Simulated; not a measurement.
**SrTiO3: response to strain**

Aim: deform SrTiO3 (equal xx and yy strain of -2 %) and compute stress, forces and field gradients with LAPW, PAW and all-electron datasets made for the crystal.

Program: an electronic-structure code. Level of theory: DFT PBE, scalar-relativistic. These are calculated values, not measurements.

## 1. The system as given

It takes space group Pm-3m (No. 221, cubic). Conventional cell: a = 3.905 Å, b = 3.905 Å, c = 3.905 Å, α = 90.00°, β = 90.00°, γ = 90.00°. Around Sr (site symmetry m-3m) lie 12 O at 2.76 Å. Ti (site symmetry m-3m) has 6 O at 1.95 Å as nearest neighbours. Around O (site symmetry 4/mmm) lie 2 Ti at 1.95 Å and 4 Sr at 2.76 Å.

As a file:

```cif
data_structure
_symmetry_space_group_name_H-M 'Pm-3m'
_symmetry_Int_Tables_number 221
_cell_length_a 3.9050
_cell_length_b 3.9050
_cell_length_c 3.9050
_cell_angle_alpha 90.000
_cell_angle_beta 90.000
_cell_angle_gamma 90.000
_cell_volume 59.55
loop_
_atom_site_label
_atom_site_type_symbol
_atom_site_symmetry_multiplicity
_atom_site_Wyckoff_symbol
_atom_site_fract_x
_atom_site_fract_y
_atom_site_fract_z
_atom_site_occupancy
Sr1 Sr 1 a 0.00000 0.00000 0.00000 1
Ti1 Ti 1 b 0.50000 0.50000 0.50000 1
O1 O 3 c 0.00000 0.50000 0.50000 1
```

The file gives the conventional cell by its symmetry; the runs use the cell typed in the input.

Atoms are numbered in the order of the input: Sr1, Ti2, O3, O4, O5.

## 2. The deformed structure

Space group Pm-3m before, P4/mmm after.

## 3. All-electron LAPW

input.yaml

```yaml
crystal:
  lattice:
    - [3.8269, 0.0, 0.0]
    - [0.0, 3.8269, 0.0]
    - [0.0, 0.0, 3.905]
  atoms:
    - { symbol: Sr, position: [0.0, 0.0, 0.0] }
    - { symbol: Ti, position: [0.5, 0.5, 0.5] }
    - { symbol: O, position: [0.0, 0.5, 0.5] }
    - { symbol: O, position: [0.5, 0.0, 0.5] }
    - { symbol: O, position: [0.5, 0.5, 0.0] }
kpoints:
  mp_grid: { grid: [7, 7, 7] }
  band_path:
    path:
      - [0.0, 0.0, 0.0]
      - [0.0, 0.5, 0.0]
      - [0.5, 0.5, 0.0]
      - [0.0, 0.0, 0.0]
      - [0.0, 0.0, 0.5]
      - [0.0, 0.5, 0.5]
      - [0.5, 0.5, 0.5]
      - [0.0, 0.0, 0.5]
      - [0.0, 0.5, 0.0]
    npoints: 5
scf:
  occupations: { method: fermi_dirac, width: 0.05 }
hamiltonian:
  xc: pbe
  pseudopotentials: { kind: all_electron, lapw: { basis_error: 0.001 } }
output:
  forces: true
  stress: true
  eigenvalues: true
```

Started as:

```sh
$ dft run input.yaml --threads 2 --pin off --max-ram 6144MiB --backend cpu --events-out ev --progress --plain --runs-dir out
```

Output:

```text
LAPW: plane waves up to 10.537 Å⁻¹, error target 1.0e-3 eV per atom; small_component_spin mean_spin; O in spheres of 0.892 Å, 8 of its electrons in bands, Dirac shells []; Ti in spheres of 1.021 Å, 20 of its electrons in bands, Dirac shells []; Sr in spheres of 1.027 Å, 28 of its electrons in bands, Dirac shells []
Engine: dft
Pseudopotentials: kind: all_electron
Pseudopotential: Sr, LAPW, valence charge 28, Koelling and Harmon's equation, gaussian nucleus
Pseudopotential: Ti, LAPW, valence charge 20, Koelling and Harmon's equation, gaussian nucleus
Pseudopotential: O, LAPW, valence charge 8, Koelling and Harmon's equation, gaussian nucleus
Functional definition: PBE
  parameter kappa = 0.804
  parameter beta = 0.06672455060314922
  exchange = pbe_x(kappa = kappa, mu = beta*pi^2/3)
  correlation = pbe_c(beta = beta)
Crystal: 5 atoms, lattice volume = 57.189 Å³
Basis set: ecut = 423.0047873402453 eV, 1157 PW (Γ), exchange–correlation at level 2
Bands: 44, of which v1, the nominal top of the filled ones, is band 36 counted from 1 (35 counted from 0)
Symmetry: 16 space group operations
Space group: P4/mmm (ITA 123), of the structure as read, at distance tolerance 3.9e-5 Å
k-points: 40 of 343
Non-local potential: Sr, projectors of the file, none
Non-local potential: Ti, projectors of the file, none
Non-local potential: O, projectors of the file, none
Initial density: superposition of atomic densities (chi_scale 0.1, normalization cell, long waves kept (reshape's long-wave potential 0.00 eV rms))
Initial wavefunctions: plane waves of lowest kinetic energy (no species holds an atomic orbital)
Functional: x = pbe(κ = 0.804, μ = 0.2195149727645171), c = pbe(β = 0.06672455060314922)
iter 1 solved again at ethr=1.81e-2 eV; its pass at ethr=1.00e-1 eV (dr2=1.30e1 eV) is discarded
SCF iter   1: F=—  HF=-115911.859717 eV  |F-HF|=—  |Δ(HF+E_count)|=         —  Δρ=1.45e-1  dr2=1.30e1  ethr=1.81e-2  ⟨swp⟩=2.0  Hψ=10997  notcnv=0
preconditioner: auto → Resta (q_TF=auto, 2.835 Å⁻¹)  ε∞=3.2  [insulator: Δε(μ)=6.066 eV  Ē_g=20.484 eV  σ=0.050 eV  W_gap=1.00  n_scr=26 (ndim 8)  ℏωp=30.3 eV  f_vac=0.000  D(μ)=0.00/eV (n_scr^D=0)  ε∞_Penn≈3.2]
SCF iter   2: F=—  HF=-115907.402679 eV  |F-HF|=—  |Δ(HF+E_count)|=    4.46e0  Δρ=7.58e-2  dr2=4.49e0  ethr=1.81e-2  ⟨swp⟩=3.0  Hψ=5605  notcnv=0
preconditioner: auto → Kerker (q_TF=auto, 2.835 Å⁻¹)  [metal: Δε(μ)=0.034 eV  Ē_g=12.768 eV  σ=0.050 eV  W_gap=0.17  n_scr=26 (ndim 8)  ℏωp=26.9 eV  f_vac=0.000  D(μ)=1.69/eV (n_scr^D=14)]
SCF iter   3: F=—  HF=-115906.071790 eV  |F-HF|=—  |Δ(HF+E_count)|=    1.33e0  Δρ=4.84e-2  dr2=1.57e0  ethr=6.24e-3  ⟨swp⟩=3.0  Hψ=5388  notcnv=0
SCF iter   4: F=—  HF=-115905.747643 eV  |F-HF|=—  |Δ(HF+E_count)|=         —  Δρ=1.91e-2  dr2=3.05e-1  ethr=2.19e-3  ⟨swp⟩=2.2  Hψ=5349  notcnv=0
the basis was enlarged: its passes take 2.0 MiB over the memory plan, 2 of 2 planned eigensolver slots
SCF iter   5: F=—  HF=-115905.782614 eV  |F-HF|=—  |Δ(HF+E_count)|=   3.50e-2  Δρ=1.57e-2  dr2=2.15e-1  ethr=4.23e-4  ⟨swp⟩=3.0  Hψ=5602  notcnv=0
SCF iter   6: F=—  HF=-115905.718672 eV  |F-HF|=—  |Δ(HF+E_count)|=   6.39e-2  Δρ=5.20e-3  dr2=2.62e-2  ethr=2.98e-4  ⟨swp⟩=2.0  Hψ=5235  notcnv=0
SCF iter   7: F=—  HF=-115905.712065 eV  |F-HF|=—  |Δ(HF+E_count)|=   6.61e-3  Δρ=2.18e-3  dr2=5.09e-3  ethr=3.64e-5  ⟨swp⟩=2.0  Hψ=5368  notcnv=0
SCF iter   8: F=—  HF=-115905.710666 eV  |F-HF|=—  |Δ(HF+E_count)|=   1.40e-3  Δρ=1.09e-3  dr2=1.29e-3  ethr=7.07e-6  ⟨swp⟩=2.1  Hψ=5251  notcnv=0
SCF iter   9: F=—  HF=-115905.710418 eV  |F-HF|=—  |Δ(HF+E_count)|=   2.48e-4  Δρ=4.32e-4  dr2=1.58e-4  ethr=1.80e-6  ⟨swp⟩=2.0  Hψ=5207  notcnv=0
iter 10 solved again at ethr=7.61e-9 eV; its pass at ethr=2.20e-7 eV (dr2=5.48e-6 eV) is discarded
SCF iter  10: F=—  HF=-115905.710384 eV  |F-HF|=—  |Δ(HF+E_count)|=   3.44e-5  Δρ=8.44e-5  dr2=5.46e-6  ethr=7.61e-9  ⟨swp⟩=2.0  Hψ=8778  notcnv=0
SCF iter  11: F=—  HF=-115905.710369 eV  |F-HF|=—  |Δ(HF+E_count)|=   1.49e-5  Δρ=2.34e-5  dr2=3.21e-7  ethr=7.59e-9  ⟨swp⟩=2.0  Hψ=5201  notcnv=0
SCF iter  12: F=-115905.710369 eV  HF=-115905.710369 eV  |F-HF|=4.80e-10  |Δ(HF+E_count)|=   2.45e-7  Δρ=8.71e-6  dr2=6.64e-8  ethr=4.46e-10  ⟨swp⟩=3.0  Hψ=5439  notcnv=0
SCF 1 converged in 12 iterations: F = -115905.710369 eV  dr2 = 6.64e-8
NSCF: frozen V_eff on 41 k-points
SCF converged after 12 iterations
Free energy (F): -115905.710369 eV
Harris-Foulkes:  -115905.710369 eV  (|F-HF|=4.80e-10)
Internal energy: -115905.710369 eV  (E = F + TS)
E sigma→0 (E₀):  -115905.710369 eV
Fermi energy:    12.571903 eV
--- Per-component energies (eV) ---
  E_band       = -9812.872481
  E_kinetic    = 118699.999268
  E_xc         = -4715.142092
  E_electrostatic = -229890.567546  (all electrons and nuclei)
  E_smearing   = -0.000000  (= −TS)
  E_closure    = 0.000000  (closes the sum)
  E_atoms      = -115866.822089  (free atoms, spherical and without spin; not in F)
  Σ components = -115905.710369   (vs F -115905.710369, Δ=0.00e0)
  Basis errors (estimates in eV, not in F): energy 5.6e-4 per atom: plane waves 5.2e-4 (2.9e-4 summed), levels above the bands 2.1e-66, relativity 4.7e-8, radial functions 4.4e-5, core shells 6.9e-13; eigenvalues (radial functions only) 4.7e-6; not estimated: angular momenta, meshes, grids; target (lapw.basis_error) 1.0e-3; muffin-tin radii O 0.892 Å, Ti 1.021 Å, Sr 1.027 Å
--- Forces (eV/Å), atoms counted from 1 ---
  atom   1  Sr    -0.00000000     0.00000000     0.00000000
  atom   2  Ti     0.00000000     0.00000000     0.00000000
  atom   3  O      0.00000000    -0.00000000     0.00000000
  atom   4  O     -0.00000000     0.00000000     0.00000000
  atom   5  O      0.00000000     0.00000000     0.00000000
  max |Σ_I F_I| component: 2.84e-29 eV/Å
--- Stress (GPa, compression-positive) ---
       14.619638       0.000000       0.000000
        0.000000      14.619638       0.000000
        0.000000       0.000000       8.989409
  P = ⅓ Tr σ = 12.7429 GPa (127.429 kbar)
--- Band table (eV; the first three rows and the last of 40) ---
  k-point 0: bands = ["-519.2245", "-492.3636", "-492.3636", "-492.3299", "-426.4506", "-426.4413", "-426.4413", "-313.5387", "-235.9080", "-235.9078", "-235.9078", "-107.8521", "-107.8520", "-107.8513", "-107.8513", "-107.8509", "-44.6264", "-20.9951", "-20.9309", "-20.9309", "-20.9075", "-5.9728", "-5.0027", "-4.9071", "-3.0262", "-2.9941", "-2.9941", "8.6824", "8.7945", "8.7945", "10.3059", "10.3791", "10.3791", "11.2595", "11.2844", "11.2844", "13.5409", "13.5409", "13.5770", "16.1402", "16.3090", "16.9952", "17.1721", "18.1944"]
  k-point 1: bands = ["-519.2245", "-492.3636", "-492.3636", "-492.3299", "-426.4506", "-426.4413", "-426.4413", "-313.5387", "-235.9080", "-235.9078", "-235.9078", "-107.8521", "-107.8520", "-107.8513", "-107.8513", "-107.8509", "-44.6261", "-21.0246", "-20.9304", "-20.9304", "-20.8870", "-6.0028", "-4.9954", "-4.8891", "-2.9851", "-2.9851", "-2.8848", "8.4409", "8.7731", "8.7731", "10.1324", "10.1337", "10.1337", "10.6465", "11.1652", "11.1652", "13.6073", "13.9829", "13.9829", "16.3255", "16.7534", "17.3403", "17.4943", "18.6588"]
  k-point 2: bands = ["-519.2245", "-492.3636", "-492.3636", "-492.3299", "-426.4506", "-426.4413", "-426.4413", "-313.5387", "-235.9080", "-235.9078", "-235.9078", "-107.8521", "-107.8520", "-107.8513", "-107.8513", "-107.8509", "-44.6254", "-21.0737", "-20.9291", "-20.9291", "-20.8579", "-6.1208", "-4.9788", "-4.7428", "-2.9645", "-2.9645", "-2.6100", "7.8718", "8.7279", "8.7279", "9.6556", "9.6619", "9.6619", "9.7844", "11.0070", "11.0070", "13.6774", "14.8097", "14.8097", "16.3407", "17.7619", "18.1358", "18.3054", "19.9106"]
  k-point 39: bands = ["-519.2245", "-492.3636", "-492.3636", "-492.3299", "-426.4506", "-426.4413", "-426.4413", "-313.5387", "-235.9080", "-235.9078", "-235.9078", "-107.8521", "-107.8520", "-107.8513", "-107.8513", "-107.8509", "-44.6209", "-21.0153", "-21.0142", "-20.9713", "-20.9213", "-4.7265", "-4.5796", "-4.5629", "-3.2667", "-3.2394", "-3.1237", "7.0204", "7.2882", "7.4869", "7.6337", "7.8020", "7.8613", "11.4120", "11.4496", "11.5316", "16.1977", "16.2101", "16.3064", "18.9259", "18.9372", "19.0476", "20.1295", "20.4832"]
```

Run time: 42 s. Hardware: 2 threads of Arm Neoverse V1, shared host; peak memory 0.62 GiB.

This run gives: pressure 12.74 GPa; gap 1.91 eV, indirect from A to Γ.

## 4. PAW on the default files

input.yaml

```yaml
crystal:
  lattice:
    - [3.8269, 0.0, 0.0]
    - [0.0, 3.8269, 0.0]
    - [0.0, 0.0, 3.905]
  atoms:
    - { symbol: Sr, position: [0.0, 0.0, 0.0] }
    - { symbol: Ti, position: [0.5, 0.5, 0.5] }
    - { symbol: O, position: [0.0, 0.5, 0.5] }
    - { symbol: O, position: [0.5, 0.0, 0.5] }
    - { symbol: O, position: [0.5, 0.5, 0.0] }
kpoints:
  mp_grid: { grid: [7, 7, 7] }
scf:
  occupations: { method: fermi_dirac, width: 0.05 }
hamiltonian:
  xc: pbe
  pseudopotentials: { kind: paw }
output:
  forces: true
  stress: true
  eigenvalues: true
  efg: { contact_densities: true }
```

Started as:

```sh
$ dft run input.yaml --threads 2 --pin off --max-ram 6144MiB --backend cpu --events-out ev --progress --plain --runs-dir out
```

Output:

```text
Sr: output.efg is read without spin–orbit coupling, which moves field gradients at and beside such atoms by some per cent and up to a factor of two; PAW files take it under magnetization.noncollinear and magnetization.spin_orbit
[... 1 set-up line as earlier in the session ...]
Pseudopotentials: kind: paw
Pseudopotential: Sr, paw, valence charge 10, recommended cutoff 420 eV (normal)
Pseudopotential: Ti, paw, valence charge 12, recommended cutoff 420 eV (normal)
Pseudopotential: O, paw, valence charge 6, recommended cutoff 420 eV (normal)
[... 5 set-up lines as earlier in the session ...]
Crystal: 5 atoms, lattice volume = 57.189 Å³
Basis set: ecut = 420 eV, 1117 PW (Γ), exchange–correlation on 54×54×54 points (8 copies of the dense FFT grid, shifted against one another)
Bands: 25, of which v1, the nominal top of the filled ones, is band 20 counted from 1 (19 counted from 0)
[... 2 set-up lines as earlier in the session ...]
k-points: 40 of 343
Non-local potential: Sr, projectors of the file, l = 0: 3, l = 1: 2, l = 2: 2
Non-local potential: Ti, projectors of the file, l = 0: 3, l = 1: 2, l = 2: 3, l = 3: 1
Non-local potential: O, projectors of the file, l = 0: 2, l = 1: 2, l = 2: 1
PAW form: soft (Blöchl's): semilocal exchange-correlation on the pseudo side does not see the compensation charge
PAW one-centre angular grid: Sr, 110 points (default); XC on 64 Gauss nodes
PAW one-centre angular grid: Ti, 590 points (default); XC on 64 Gauss nodes
PAW one-centre angular grid: O, 110 points (default); XC on 64 Gauss nodes
Initial density: superposition of atomic densities (neutral atoms: chi_scale 0, normalization atom), corrected by the library's trained network
Initial wavefunctions: pseudopotential atomic-orbital guess
[... 1 set-up line as earlier in the session ...]
SCF iter   1: F=—  HF=-7754.329489 eV  |F-HF|=—  |Δ(HF+E_count)|=         —  Δρ=2.12e-3  dr2=1.36e-3  ethr=1.77e-3  ⟨swp⟩=6.5  Hψ=5157  notcnv=0
preconditioner: auto → Resta (q_TF=auto, 2.570 Å⁻¹)  ε∞=5.6  [insulator: Δε(μ)=2.004 eV  Ē_g=12.553 eV  σ=0.050 eV  W_gap=1.00  n_scr=18 (ndim 8)  ℏωp=26.9 eV  f_vac=0.000  D(μ)=0.00/eV (n_scr^D=0)  ε∞_Penn≈5.6]
SCF iter   2: F=—  HF=-7754.332055 eV  |F-HF|=—  |Δ(HF+E_count)|=   2.57e-3  Δρ=9.84e-4  dr2=1.87e-4  ethr=3.40e-6  ⟨swp⟩=3.3  Hψ=2184  notcnv=0
SCF iter   3: F=—  HF=-7754.332175 eV  |F-HF|=—  |Δ(HF+E_count)|=   1.20e-4  Δρ=3.04e-4  dr2=2.38e-5  ethr=4.67e-7  ⟨swp⟩=2.2  Hψ=1334  notcnv=0
SCF iter   4: F=—  HF=-7754.331625 eV  |F-HF|=—  |Δ(HF+E_count)|=   5.50e-4  Δρ=6.15e-5  dr2=2.41e-6  ethr=5.95e-8  ⟨swp⟩=2.0  Hψ=1740  notcnv=0
SCF iter   5: F=—  HF=-7754.331625 eV  |F-HF|=—  |Δ(HF+E_count)|=   1.52e-7  Δρ=2.15e-5  dr2=3.88e-7  ethr=6.04e-9  ⟨swp⟩=1.8  Hψ=1048  notcnv=0
SCF iter   6: F=-7754.331625 eV  HF=-7754.331625 eV  |F-HF|=2.18e-8  |Δ(HF+E_count)|=   4.45e-8  Δρ=4.84e-6  dr2=3.11e-8  ethr=2.50e-10  ⟨swp⟩=8.6  Hψ=4766  notcnv=0
SCF 1 converged in 6 iterations: F = -7754.331625 eV  dr2 = 3.11e-8
SCF converged after 6 iterations
Free energy (F): -7754.331625 eV
Harris-Foulkes:  -7754.331625 eV  (|F-HF|=2.18e-8)
Internal energy: -7754.331625 eV  (E = F + TS)
E sigma→0 (E₀):  -7754.331625 eV
Fermi energy:    11.552008 eV
--- Per-component energies (eV) ---
  E_band       = -181.404952
  E_kinetic    = 1053.565800
  E_local      = -2333.503646  (includes V_loc(G=0)·N_el)
  E_nonlocal   = 348.444202
  E_hartree    = 819.795080
  E_xc         = -497.954596
  E_vxc        = -574.285838  (∫ρ·V_xc dr)
  E_paw        = -4214.444403  (= ΣΔE_a)
  E_vpaw       = -315.219131  (= ΣTr[D̂ρ^β])
  E_aug_tail   = 0.007586  (compensation charges beyond the density's cutoff)
  E_ewald      = -2930.241647
  E_smearing   = -0.000000  (= −TS)
  E_closure    = 0.000000  (closes the sum)
  Σ components = -7754.331625   (vs F -7754.331625, Δ=0.00e0)
--- Forces (eV/Å), atoms counted from 1 ---
  atom   1  Sr     0.00000000     0.00000000     0.00000000
  atom   2  Ti     0.00000000     0.00000000     0.00000000
  atom   3  O      0.00000000     0.00000000     0.00000000
  atom   4  O     -0.00000000     0.00000000     0.00000000
  atom   5  O      0.00000000     0.00000000     0.00000000
  max |Σ_I F_I| component: 8.70e-29 eV/Å
--- Stress (GPa, compression-positive) ---
       14.662828       0.000000       0.000000
        0.000000      14.662828       0.000000
        0.000000       0.000000       9.015642
  P = ⅓ Tr σ = 12.7804 GPa (127.804 kbar)
--- PAW observables at the nuclei: V_zz in 10²¹ V/m², potentials from the cell's mean, atoms counted from 1 ---
  atom   1  Sr V_zz =    +0.326693   η = 0.0000   by run symmetry: allowed
            electrostatic potential = -5513.327251 V   contact ρ = 401062.386922 e/Å³
  atom   2  Ti V_zz =    +2.145051   η = 0.0000   by run symmetry: allowed
            electrostatic potential = -2530.172277 V   contact ρ = 56793.227952 e/Å³
  atom   3  O  V_zz =    -0.644152   η = 0.8185   by run symmetry: allowed
            electrostatic potential = -627.383535 V   contact ρ = 2157.035347 e/Å³
  atom   4  O  V_zz =    -0.644152   η = 0.8185   by run symmetry: allowed
            electrostatic potential = -627.383535 V   contact ρ = 2157.035347 e/Å³
  atom   5  O  V_zz =    +1.466249   η = 0.0000   by run symmetry: allowed
            electrostatic potential = -627.392142 V   contact ρ = 2156.907792 e/Å³
--- Band table (eV; the first three rows and the last of 40) ---
  k-point 0: bands = ["-45.6430", "-22.0163", "-21.9464", "-21.9464", "-21.9221", "-6.9967", "-6.0238", "-5.9283", "-4.0478", "-4.0158", "-4.0158", "7.6621", "7.7744", "7.7744", "9.2841", "9.3578", "9.3578", "10.2390", "10.2640", "10.2640", "12.5247", "12.5247", "12.5606", "15.1241", "15.2930"]
  k-point 1: bands = ["-45.6428", "-22.0442", "-21.9458", "-21.9458", "-21.9029", "-7.0263", "-6.0165", "-5.9104", "-4.0067", "-4.0067", "-3.9065", "7.4208", "7.7529", "7.7529", "9.1111", "9.1126", "9.1126", "9.6258", "10.1449", "10.1449", "12.5909", "12.9658", "12.9658", "15.3094", "15.7366"]
  k-point 2: bands = ["-45.6422", "-22.0918", "-21.9445", "-21.9445", "-21.8748", "-7.1438", "-5.9999", "-5.7642", "-3.9860", "-3.9860", "-3.6317", "6.8516", "7.7075", "7.7075", "8.6343", "8.6409", "8.6409", "8.7629", "9.9869", "9.9869", "12.6608", "13.7909", "13.7909", "15.3244", "16.7433"]
  k-point 39: bands = ["-45.6384", "-22.0291", "-22.0279", "-21.9846", "-21.9422", "-5.7476", "-5.6005", "-5.5840", "-4.2882", "-4.2610", "-4.1452", "6.0010", "6.2660", "6.4648", "6.6121", "6.7804", "6.8397", "10.3888", "10.4262", "10.5082", "15.1750", "15.1873", "15.2830", "17.9059", "17.9171"]
```

Wall time 3 s (2 threads of Arm Neoverse V1, shared host); peak memory 0.4 GiB.

In short: pressure 12.78 GPa; gap on the k mesh 2.02 eV (an odd mesh misses the zone boundary); Vzz Sr1 0.33 (η = 0.00), Ti2 2.15 (η = 0.00), O3 -0.64 (η = 0.82), O5 1.47 (η = 0.00) (10²¹ V/m²).

(Continued in part 2 of 2.)
